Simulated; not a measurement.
**C2H3AlFN: one molecule under many settings**

Aim: run C2H3AlFN under a spread of inputs, and see what each costs and gives.

Computed with an electronic-structure code, Gaussian basis. Level: the settings change from run to run.

### Step 1. The relaxed structure

The geometry comes from an earlier relaxation with PBE0-D4 in a triple-zeta def2 set; it is a stationary point, not always the lowest conformer.

SMILES `C#[C][Al]([NH2])[F]`, 8 atoms, charge 0, spin multiplicity 1.

Atoms are counted from 1 here; the program's logs count them from 0.

Bond lengths: C1–C2 1.209 Å, C1–H6 1.067 Å, C2–Al3 1.892 Å, Al3–N4 1.751 Å, Al3–F5 1.646 Å, N4–H7 1.006 Å, N4–H8 1.007 Å. Angles: C2–C1–H6 179.8°, C1–C2–Al3 179.4°, C2–Al3–N4 121.6°, C2–Al3–F5 119.7°, N4–Al3–F5 118.8°, Al3–N4–H7 125.2°, Al3–N4–H8 124.0°, H7–N4–H8 110.8°.

### Step 2. CCSD/STO-3G

Options: charge +1, multiplicity 2, restricted open-shell orbitals, atoms shaken by 0.15 Å, 4 DIIS vectors, the search for lower states set to light.

in.yaml reads:

```yaml
crystal:
  periodic: [false, false, false]
  atoms:
    - {symbol: C, position_ang: [-0.938608, 2.335846, 0.137842]}
    - {symbol: C, position_ang: [-0.418062, 1.182572, 0.186914]}
    - {symbol: Al, position_ang: [0.702955, 0.012012, -0.180189]}
    - {symbol: N, position_ang: [-0.267464, -1.890203, 0.031086]}
    - {symbol: F, position_ang: [2.462306, -0.277422, -0.166532]}
    - {symbol: H, position_ang: [-1.272622, 3.118092, -0.115903]}
    - {symbol: H, position_ang: [0.473560, -2.757466, 0.243162]}
    - {symbol: H, position_ang: [-0.922561, -1.875501, 0.257488]}
basis:
  gaussian: {orbitals: STO-3G}
total_charge: 1
magnetization: {spin_polarized: false, initial_magnetization: 1}
hamiltonian: {xc: {name: HF}}
correlation: {method: ccsd, diis_vectors: 4}
scf: {lower_state_search: light}
```

Launch:

```
dft run in.yaml --threads 2 --pin off --events-out ev --progress --plain --max-ram 4352MiB
```

The program printed, cut to the lines that bear on the results:

```text
Functional definition: HF
  name "HF"
  cite "Fock, Z. Phys. 61, 126 (1930) doi:10.1007/BF01340294"
  parent pbe
[...]
406 factors; integrals over basis functions are off by at most 6.0e-5 eV
[...]
mean field -12701.77018753 eV, -466.7814448225 hartree, gradient 2.7e-6 eV, S^2 0.750000; 1 other end points of the search recorded, 0 dependent functions left out
[...]
unrestricted determinant -12702.16960332 eV, -466.7961230822 hartree, S^2 1.4090
9 core orbitals not correlated: weight in the atoms' cores, before any rotation towards them, 1.000 or more for the frozen orbitals, at most 0.000 for the correlated occupied ones
reference -12701.77018753 eV, -466.7814448225 hartree; 13, 12 occupied and 10, 11 virtual orbitals, 406 factors
second order -6.38205816 eV of doubles, -0.04027741 eV of singles
cycle   1  -6.62052785 eV  change   -2.0e-1 eV  update   1.1e-1
[...]
cycle  15  -7.29658993 eV  change   -2.0e-5 eV  update   2.0e-5
Total energy: -12709.06677745 eV, -467.0495895566 hartree
```

It took 1.1 s on 2 threads of Arm Neoverse V2, shared host.

T1 0.019.

### Step 3. RPBE/def2-TZVPD

Set apart from the defaults: charge -1, multiplicity 2, restricted open-shell orbitals, coordinates scaled by 1.05, density fitting with cc-pVTZ-jkfit, finite nuclei.

in.yaml reads:

```yaml
crystal:
  periodic: [false, false, false]
  atoms:
    - {symbol: C, position_ang: [-0.972900, 2.452833, -0.040438]}
    - {symbol: C, position_ang: [-0.268740, 1.396494, -0.032998]}
    - {symbol: Al, position_ang: [0.817107, -0.267587, -0.020634]}
    - {symbol: N, position_ang: [0.031652, -1.928663, 0.036512]}
    - {symbol: F, position_ang: [2.541662, -0.164298, -0.064350]}
    - {symbol: H, position_ang: [-1.590576, 3.387157, -0.047163]}
    - {symbol: H, position_ang: [0.551342, -2.848667, 0.045277]}
    - {symbol: H, position_ang: [-1.012841, -2.087227, 0.065205]}
basis:
  gaussian: {orbitals: def2-TZVPD, fitting: {mean_field: cc-pVTZ-jkfit}, nuclear_model: gaussian}
total_charge: -1
magnetization: {spin_polarized: false, initial_magnetization: 1}
hamiltonian: {xc: {name: RPBE}}
output: {forces: true}
```

Launched as before.

The program printed, cut to the lines that bear on the results:

```text
Functional definition: RPBE
  name "RPBE"
  cite "Hammer, Hansen & Nørskov, Phys. Rev. B 59, 7413 (1999) doi:10.1103/PhysRevB.59.7413"
  cite "Perdew, Burke & Ernzerhof, Phys. Rev. Lett. 77, 3865 (1996) doi:10.1103/PhysRevLett.77.3865"
[...]
527 factors; integrals over basis functions are off by at most 8.4e-1 eV
[...]
mean field -12929.97189997 eV, -475.1677030742 hartree, gradient 1.3e-6 eV, S^2 0.750000; 9 other end points of the search recorded, 0 dependent functions left out
[...]
reference -12929.97195929 eV, -475.1677052543 hartree; 23, 22 occupied and 198, 199 virtual orbitals, 527 factors
Total energy: -12929.97195929 eV, -475.1677052543 hartree
Atom 0 at    -0.972900     2.452833    -0.040438 Å, force     0.904097    -1.336610    -0.100281 eV/Å
Atom 1 at    -0.268740     1.396494    -0.032998 Å, force    -1.501121     2.202595    -0.315504 eV/Å
Atom 2 at     0.817107    -0.267587    -0.020634 Å, force     0.221598    -0.622423     0.844421 eV/Å
Atom 3 at     0.031652    -1.928663     0.036512 Å, force    -0.390241    -0.385558    -0.169660 eV/Å
Atom 4 at     2.541662    -0.164298    -0.064350 Å, force    -0.668103     0.116786    -0.267715 eV/Å
Atom 5 at    -1.590576     3.387157    -0.047163 Å, force     0.846187    -1.265861     0.113493 eV/Å
Atom 6 at     0.551342    -2.848667     0.045277 Å, force    -0.622344     1.181276    -0.041011 eV/Å
Atom 7 at    -1.012841    -2.087227     0.065205 Å, force     1.209926     0.109793    -0.063742 eV/Å
Dipole moment:    -0.677560     0.739771    -0.182622 e Å
```

It took 57 s on 2 threads of Arm Neoverse V2, shared host; peak memory 0.47 GiB.

Largest force 2.684 eV/Å.

### Step 4. r2SCAN0/aug-pcseg-2

Options: unrestricted orbitals, D3(BJ) dispersion, relativity set to scalar.

in.yaml reads:

```yaml
crystal:
  periodic: [false, false, false]
  atoms:
    - {symbol: C, position_ang: [-0.926572, 2.336032, -0.038512]}
    - {symbol: C, position_ang: [-0.255943, 1.329995, -0.031427]}
    - {symbol: Al, position_ang: [0.778197, -0.254845, -0.019651]}
    - {symbol: N, position_ang: [0.030144, -1.836822, 0.034773]}
    - {symbol: F, position_ang: [2.420630, -0.156474, -0.061286]}
    - {symbol: H, position_ang: [-1.514834, 3.225864, -0.044917]}
    - {symbol: H, position_ang: [0.525088, -2.713016, 0.043121]}
    - {symbol: H, position_ang: [-0.964610, -1.987835, 0.062100]}
basis:
  gaussian: {orbitals: aug-pcseg-2}
magnetization: {spin_polarized: true, initial_magnetization: 0}
hamiltonian: {xc: {name: r2SCAN0}, dispersion: d3bj, pseudopotentials: {relativity: scalar}}
```

Same command.

The program printed, cut to the lines that bear on the results:

```text
Warning: the engine holds no damping parameters fitted to this dispersion correction and functional, so the run takes those fitted to r2scan0 beside the three-body term, which d3bj leaves out (hamiltonian.dispersion, under Limitations)
Functional definition: r2SCAN0
  name "r2SCAN0"
  cite "Bursch, Neugebauer, Ehlert & Grimme, J. Chem. Phys. 156, 134105 (2022) doi:10.1063/5.0086040"
  cite "Furness, Kaplan, Ning, Perdew & Sun, J. Phys. Chem. Lett. 11, 8208 (2020) doi:10.1021/acs.jpclett.0c02405"
  cite "Furness, Kaplan, Ning, Perdew & Sun, J. Phys. Chem. Lett. 11, 9248 (2020) doi:10.1021/acs.jpclett.0c03077"
  parent r2scan
[...]
1304 factors; their error is unknown
[...]
mean field -12941.16026768 eV, -475.5788680038 hartree, gradient 8.7e-6 eV, S^2 0.000000; 0 other end points of the search recorded, 0 dependent functions left out
reference -12941.16029252 eV, -475.5788689167 hartree; 22, 22 occupied and 281, 281 virtual orbitals, 1304 factors
Total energy: -12941.20499364 eV, -475.5805116524 hartree
Relativity: scalar
```

Wall time 27 s (2 threads of Arm Neoverse V2, shared host); peak memory 1.1 GiB.

⟨S²⟩ 0.000.

### Step 5. LC-wPBE/aug-cc-pVDZ

This run has the search for lower states set to light.

in.yaml: that of step 4 with these lines changed.

```diff
@@ -12,4 +12,4 @@
 basis:
-  gaussian: {orbitals: aug-pcseg-2}
-magnetization: {spin_polarized: true, initial_magnetization: 0}
-hamiltonian: {xc: {name: r2SCAN0}, dispersion: d3bj, pseudopotentials: {relativity: scalar}}
+  gaussian: {orbitals: aug-cc-pVDZ}
+hamiltonian: {xc: {name: LC-wPBE}}
+scf: {lower_state_search: light}
```

Same command.

The program printed, cut to the lines that bear on the results:

```text
Functional definition: LC-wPBE
  name "LC-wPBE"
  cite "Vydrov & Scuseria, J. Chem. Phys. 125, 234109 (2006) doi:10.1063/1.2409292"
  cite "Heyd & Scuseria, J. Chem. Phys. 120, 7274 (2004) doi:10.1063/1.1668634"
  cite "Ernzerhof & Perdew, J. Chem. Phys. 109, 3313 (1998) doi:10.1063/1.476928"
  cite "Perdew, Burke & Ernzerhof, Phys. Rev. Lett. 77, 3865 (1996) doi:10.1103/PhysRevLett.77.3865"
  parent pbe
[...]
1382 factors; their error is unknown
737 factors; integrals over basis functions are off by at most 9.6e-6 eV
[...]
mean field -12922.38992888 eV, -474.8890707760 hartree, gradient 3.3e-5 eV, S^2 0.000000; 0 other end points of the search recorded, 0 dependent functions left out
reference -12922.38992890 eV, -474.8890707764 hartree; 22, 22 occupied and 124, 124 virtual orbitals, 1382 factors
Total energy: -12922.38992890 eV, -474.8890707764 hartree
```

Run time: 2.8 s. Hardware: 2 threads of Arm Neoverse V2, shared host; peak memory 0.29 GiB.

### Step 6. rPW86-PBE/cc-pVDZ

Options: density fitting with cc-pVTZ-jkfit, D3(BJ) with three-body dispersion.

in.yaml: that of step 5 with these lines changed.

```diff
@@ -12,4 +12,3 @@
 basis:
-  gaussian: {orbitals: aug-cc-pVDZ}
-hamiltonian: {xc: {name: LC-wPBE}}
-scf: {lower_state_search: light}
+  gaussian: {orbitals: cc-pVDZ, fitting: {mean_field: cc-pVTZ-jkfit}}
+hamiltonian: {xc: {name: rPW86-PBE}, dispersion: d3bjatm}
```

Same command.

The program printed:

```text
Functional definition: rPW86-PBE
  name "rPW86-PBE"
  cite "Murray, Lee & Langreth, J. Chem. Theory Comput. 5, 2754 (2009) doi:10.1021/ct900365q"
  cite "Perdew, Burke & Ernzerhof, Phys. Rev. Lett. 77, 3865 (1996) doi:10.1103/PhysRevLett.77.3865"
  parent pbe
  exchange = rpw86_x
  correlation = pbe_c
527 factors; integrals over basis functions are off by at most 1.6e-1 eV
mean field evaluation 1: about -12930.8545 eV, gradient 8.7e1 eV
mean field evaluation 2: about -12886.3341 eV, gradient 1.5e2 eV
mean field evaluation 4: about -12946.9972 eV, gradient 1.4e1 eV
mean field evaluation 8: about -12947.4586 eV, gradient 1.9e-1 eV
mean field evaluation 16: about -12947.4605 eV, gradient 1.9e-5 eV
mean field -12947.46051272 eV, -475.8103977384 hartree, gradient 1.9e-5 eV, S^2 0.000000; 0 other end points of the search recorded, 0 dependent functions left out
reference -12947.46062475 eV, -475.8104018556 hartree; 22, 22 occupied and 67, 67 virtual orbitals, 527 factors
Total energy: -12947.59524573 eV, -475.8153490855 hartree
```

Wall time 2.2 s (2 threads of Arm Neoverse V2, shared host).

### Step 7. revPBE0/cc-pVTZ-DK

Options: D4 dispersion.

in.yaml: that of step 6 with these lines changed.

```diff
@@ -12,3 +12,3 @@
 basis:
-  gaussian: {orbitals: cc-pVDZ, fitting: {mean_field: cc-pVTZ-jkfit}}
-hamiltonian: {xc: {name: rPW86-PBE}, dispersion: d3bjatm}
+  gaussian: {orbitals: cc-pVTZ-DK}
+hamiltonian: {xc: {name: revPBE0}, dispersion: d4}
```

Same command.

The program printed, cut to the lines that bear on the results:

```text
Functional definition: revPBE0
  name "revPBE0"
  cite "Zhang & Yang, Phys. Rev. Lett. 80, 890 (1998) doi:10.1103/PhysRevLett.80.890"
  cite "Adamo & Barone, J. Chem. Phys. 110, 6158 (1999) doi:10.1063/1.478522"
  cite "Perdew, Burke & Ernzerhof, Phys. Rev. Lett. 77, 3865 (1996) doi:10.1103/PhysRevLett.77.3865"
[...]
1139 factors; their error is unknown
[...]
mean field -12942.38532816 eV, -475.6238881461 hartree, gradient 2.5e-5 eV, S^2 0.000000; 0 other end points of the search recorded, 0 dependent functions left out
reference -12942.38537030 eV, -475.6238896948 hartree; 22, 22 occupied and 174, 174 virtual orbitals, 1139 factors
Total energy: -12942.71277093 eV, -475.6359214459 hartree
Relativity: scalar
```

Wall time 2.5 s (2 threads of Arm Neoverse V2, shared host); peak memory 0.3 GiB.

### Step 8. RPBE/def2-SVP

Options: multiplicity 3.

in.yaml: that of step 7 with these lines changed.

```diff
@@ -12,3 +12,5 @@
 basis:
-  gaussian: {orbitals: cc-pVTZ-DK}
-hamiltonian: {xc: {name: revPBE0}, dispersion: d4}
+  gaussian: {orbitals: def2-SVP}
+magnetization: {spin_polarized: true, initial_magnetization: 2}
+hamiltonian: {xc: {name: RPBE}}
+output: {forces: true}
```

The command is unchanged.

The program printed, cut to the lines that bear on the results:

```text
Functional definition: RPBE
  name "RPBE"
  cite "Hammer, Hansen & Nørskov, Phys. Rev. B 59, 7413 (1999) doi:10.1103/PhysRevB.59.7413"
  cite "Perdew, Burke & Ernzerhof, Phys. Rev. Lett. 77, 3865 (1996) doi:10.1103/PhysRevLett.77.3865"
[...]
1003 factors; their error is unknown
[...]
mean field -12915.51456260 eV, -474.6364057253 hartree, gradient 4.7e-6 eV, S^2 2.003608; 8 other end points of the search recorded, 0 dependent functions left out
[...]
reference -12915.51460142 eV, -474.6364071518 hartree; 23, 21 occupied and 66, 68 virtual orbitals, 1003 factors
Total energy: -12915.51460142 eV, -474.6364071518 hartree
Atom 0 at    -0.926572     2.336032    -0.038512 Å, force    -5.136641     7.720952    -0.054614 eV/Å
Atom 1 at    -0.255943     1.329995    -0.031427 Å, force     5.307529    -8.409956     0.066431 eV/Å
Atom 2 at     0.778197    -0.254845    -0.019651 Å, force    -0.484554     2.456479    -0.044992 eV/Å
Atom 3 at     0.030144    -1.836822     0.034773 Å, force    -0.487610    -1.113723     0.037348 eV/Å
Atom 4 at     2.420630    -0.156474    -0.061286 Å, force     1.551772    -0.165088    -0.033418 eV/Å
Atom 5 at    -1.514834     3.225864    -0.044917 Å, force    -0.291656     0.463362    -0.003714 eV/Å
Atom 6 at     0.525088    -2.713016     0.043121 Å, force     0.337485    -0.759100     0.009419 eV/Å
Atom 7 at    -0.964610    -1.987835     0.062100 Å, force    -0.796325    -0.192926     0.023539 eV/Å
Dipole moment:    -0.604551    -0.401953     0.023759 e Å
```

Wall time 11 s (2 threads of Arm Neoverse V2, shared host).

Largest force 9.945 eV/Å, dipole 3.49 D, ⟨S²⟩ 2.004.

### Step 9. wB97X-V/ANO-RCC-VTZP

Options: atoms shaken by 0.08 Å.

in.yaml reads:

```yaml
crystal:
  periodic: [false, false, false]
  atoms:
    - {symbol: C, position_ang: [-0.948754, 2.270371, -0.012245]}
    - {symbol: C, position_ang: [-0.301073, 1.234598, -0.053141]}
    - {symbol: Al, position_ang: [0.731494, -0.327614, 0.044513]}
    - {symbol: N, position_ang: [0.132618, -1.762897, 0.191818]}
    - {symbol: F, position_ang: [2.523331, -0.226613, -0.146881]}
    - {symbol: H, position_ang: [-1.551485, 3.288362, -0.002385]}
    - {symbol: H, position_ang: [0.405069, -2.494837, 0.069721]}
    - {symbol: H, position_ang: [-0.847015, -2.040744, 0.015949]}
basis:
  gaussian: {orbitals: ANO-RCC-VTZP}
hamiltonian: {xc: {name: wB97X-V}}
output: {forces: true}
```

Same command.

The program printed, cut to the lines that bear on the results:

```text
Functional definition: wB97X-V
  name "wB97X-V"
  cite "Mardirossian & Head-Gordon, Phys. Chem. Chem. Phys. 16, 9904 (2014) doi:10.1039/C3CP54374A"
  cite "Becke, J. Chem. Phys. 107, 8554 (1997) doi:10.1063/1.475007"
  cite "Vydrov & Van Voorhis, J. Chem. Phys. 133, 244103 (2010) doi:10.1063/1.3521275"
[...]
      + integral(e_c_pw_opposite_spin*poly(b97_u_opposite, cos0, cos1)) + vv10(b, c)
1417 factors; their error is unknown
332 factors; integrals over basis functions are off by at most 1.5e-5 eV
[...]
mean field -12941.29643919 eV, -475.5838722143 hartree, gradient 5.4e-5 eV, S^2 0.000000; 0 other end points of the search recorded, 0 dependent functions left out
[...]
reference -12941.29643610 eV, -475.5838721009 hartree; 22, 22 occupied and 174, 174 virtual orbitals, 1417 factors
Total energy: -12941.29643610 eV, -475.5838721009 hartree
Relativity: scalar
Atom 0 at    -0.948754     2.270371    -0.012245 Å, force    -0.886945     1.649013    -0.102471 eV/Å
Atom 1 at    -0.301073     1.234598    -0.053141 Å, force    -0.937785     1.680310     0.201326 eV/Å
Atom 2 at     0.731494    -0.327614     0.044513 Å, force     5.898523     7.072469    -1.130785 eV/Å
Atom 3 at     0.132618    -1.762897     0.191818 Å, force   -12.042884    10.328086     2.867659 eV/Å
Atom 4 at     2.523331    -0.226613    -0.146881 Å, force    -2.682478    -0.051273     0.369630 eV/Å
Atom 5 at    -1.551485     3.288362    -0.002385 Å, force     1.667976    -2.895893    -0.016566 eV/Å
Atom 6 at     0.405069    -2.494837     0.069721 Å, force     8.905665   -19.213179    -2.696857 eV/Å
Atom 7 at    -0.847015    -2.040744     0.015949 Å, force     0.077928     1.430468     0.508063 eV/Å
Dipole moment:    -0.693653    -0.191987     0.019417 e Å
```

Run time: 23 s. Hardware: 2 threads of Arm Neoverse V2, shared host; peak memory 0.78 GiB.

Largest force 21.348 eV/Å, dipole 3.46 D.

### Step 10. wPBEh/6-31G

Set apart from the defaults: charge +1, multiplicity 2.

in.yaml reads:

```yaml
crystal:
  periodic: [false, false, false]
  atoms:
    - {symbol: C, position_ang: [-0.926572, 2.336032, -0.038512]}
    - {symbol: C, position_ang: [-0.255943, 1.329995, -0.031427]}
    - {symbol: Al, position_ang: [0.778197, -0.254845, -0.019651]}
    - {symbol: N, position_ang: [0.030144, -1.836822, 0.034773]}
    - {symbol: F, position_ang: [2.420630, -0.156474, -0.061286]}
    - {symbol: H, position_ang: [-1.514834, 3.225864, -0.044917]}
    - {symbol: H, position_ang: [0.525088, -2.713016, 0.043121]}
    - {symbol: H, position_ang: [-0.964610, -1.987835, 0.062100]}
basis:
  gaussian: {orbitals: 6-31G}
total_charge: 1
magnetization: {spin_polarized: true, initial_magnetization: 1}
hamiltonian: {xc: {name: wPBEh}}
output: {forces: true}
```

The command is unchanged.

The program printed, cut to the lines that bear on the results:

```text
Functional definition: wPBEh
  name "wPBEh"
  cite "Heyd, Scuseria & Ernzerhof, J. Chem. Phys. 118, 8207 (2003) doi:10.1063/1.1564060"
  cite "Krukau, Vydrov, Izmaylov & Scuseria, J. Chem. Phys. 125, 224106 (2006) doi:10.1063/1.2404663"
  cite "Heyd & Scuseria, J. Chem. Phys. 120, 7274 (2004) doi:10.1063/1.1668634"
  cite "Ernzerhof & Perdew, J. Chem. Phys. 109, 3313 (1998) doi:10.1063/1.476928"
  cite "Perdew, Burke & Ernzerhof, Phys. Rev. Lett. 77, 3865 (1996) doi:10.1103/PhysRevLett.77.3865"
  parent pbe
[...]
698 factors; integrals over basis functions are off by at most 2.6e-4 eV
95 factors; integrals over basis functions are off by at most 3.3e-7 eV
[...]
mean field -12906.65796531 eV, -474.3109317780 hartree, gradient 8.2e-6 eV, S^2 0.762866; 4 other end points of the search recorded, 0 dependent functions left out
[...]
reference -12906.65801080 eV, -474.3109334498 hartree; 22, 21 occupied and 33, 34 virtual orbitals, 698 factors
Total energy: -12906.65801080 eV, -474.3109334498 hartree
Atom 0 at    -0.926572     2.336032    -0.038512 Å, force    -1.456020     2.320697    -0.018637 eV/Å
Atom 1 at    -0.255943     1.329995    -0.031427 Å, force     1.159403    -2.732079     0.035233 eV/Å
Atom 2 at     0.778197    -0.254845    -0.019651 Å, force     0.538091     3.146187    -0.085518 eV/Å
Atom 3 at     0.030144    -1.836822     0.034773 Å, force    -1.092443    -1.828907     0.068373 eV/Å
Atom 4 at     2.420630    -0.156474    -0.061286 Å, force     1.268353    -0.239251    -0.024875 eV/Å
Atom 5 at    -1.514834     3.225864    -0.044917 Å, force    -0.083240     0.177014    -0.002049 eV/Å
Atom 6 at     0.525088    -2.713016     0.043121 Å, force     0.397358    -0.664185     0.005800 eV/Å
Atom 7 at    -0.964610    -1.987835     0.062100 Å, force    -0.731502    -0.179475     0.021674 eV/Å
Dipole moment:    -1.177761    -0.525026     0.040353 e Å
```

It took 6 s on 2 threads of Arm Neoverse V2, shared host.

Largest force 3.193 eV/Å, ⟨S²⟩ 0.763.

### Step 11. The runs in one table

```
               level  charge  multiplicity  geometry  functions  energy (eV)   time
         CCSD/STO-3G       1             2    shaken         32   -12709.067  1.1 s
     RPBE/def2-TZVPD      -1             2    scaled        221   -12929.972   57 s
 r2SCAN0/aug-pcseg-2       0             1   relaxed        303   -12941.205   27 s
 LC-wPBE/aug-cc-pVDZ       0             1   relaxed        146   -12922.390  2.8 s
   rPW86-PBE/cc-pVDZ       0             1   relaxed         89   -12947.595  2.2 s
  revPBE0/cc-pVTZ-DK       0             1   relaxed        196   -12942.713  2.5 s
       RPBE/def2-SVP       0             3   relaxed         89   -12915.515   11 s
wB97X-V/ANO-RCC-VTZP       0             1    shaken        196   -12941.296   23 s
         wPBEh/6-31G       1             2   relaxed         55   -12906.658    6 s
```

### Step 12. Summary of results

| quantity | value |
| --- | --- |
| runs | 9 |
| quickest | CCSD/STO-3G, 1.1 s |
| slowest | RPBE/def2-TZVPD, 57 s |
| spread of total energies, same state and geometry | 25.2 eV |

RPBE/def2-TZVPD took 52 times as long as CCSD/STO-3G. The jobs differ in tasks and options as well as level. Total energies at one charge and spin differ by 25 eV between levels, so only differences within one level mean anything. Some of these runs are scalar-relativistic and others not, which shifts the totals of all-electron atoms past neon by eV; core potentials, where a basis has them, take the core out of the total altogether.
